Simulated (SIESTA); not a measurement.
Crystal: Si.

```xyz
1
Lattice="2.6205 0.0000 0.0000 -1.3103 2.2695 0.0000 0.0000 0.0000 2.4664" Properties=species:S:1:pos:R:3 pbc="T T T"
Si    0.0000    0.0000    0.0000
```

This isn't the form of Si at room conditions, which is diamond.

| Quantity | Value |
| --- | --- |
| Program | SIESTA 5.4.2 |
| Task | relaxation of cell and atoms |
| Functional | PBE |
| Potentials or basis | PseudoDojo 0.4 standard (PBE files) |
| Basis | SZP (energy shift 0.003 Ry) |
| Grid cutoff | 500 Ry |
| Energy shift | 0.003 Ry |
| k mesh | 12 × 12 × 11 |
| Occupations | fermi-dirac, width 0.05 eV |
| Spin | no spin polarisation |

At the start: pressure 9.4 GPa; volume 14.67 Å³/atom.

Q: Where does the relaxation end?

A: Over 8 steps the energy falls by 33.2 meV/atom and the volume is 15.91 Å³/atom (+8.5 %); space group P6/mmm (No. 191, to 0.05 Å).

Step by step:
```csv
step,energy change (eV),largest force (eV/Å),pressure (GPa),volume (Å³)
1,0.0000,0.0000,9.37,14.67
2,-0.0230,0.0000,4.92,15.18
3,-0.0330,0.0000,-0.52,15.99
4,-0.0333,0.0000,0.04,15.89
5,-0.0230,0.0000,-0.30,16.03
6,-0.0331,0.0000,-0.04,15.92
7,-0.0320,0.0000,-0.12,15.94
8,-0.0332,0.0000,-0.01,15.91
```

Final structure:
```cif
data_structure
_symmetry_space_group_name_H-M 'P 1'
_symmetry_Int_Tables_number 1
_cell_length_a 2.6914
_cell_length_b 2.6914
_cell_length_c 2.5362
_cell_angle_alpha 90.000
_cell_angle_beta 90.000
_cell_angle_gamma 120.000
_cell_volume 15.91
loop_
_atom_site_label
_atom_site_type_symbol
_atom_site_fract_x
_atom_site_fract_y
_atom_site_fract_z
_atom_site_occupancy
Si1 Si 0.00000 0.00000 0.00000 1
```

Caveat: the basis of atomic orbitals isn't converged, which shifts pressures, moduli and gaps.

The PBE cell relaxation behind this took 70 s on one thread of Arm Neoverse V2. The command was `siesta Si.fdf > Si.out 2>&1`. The host was shared, so the time is rough.
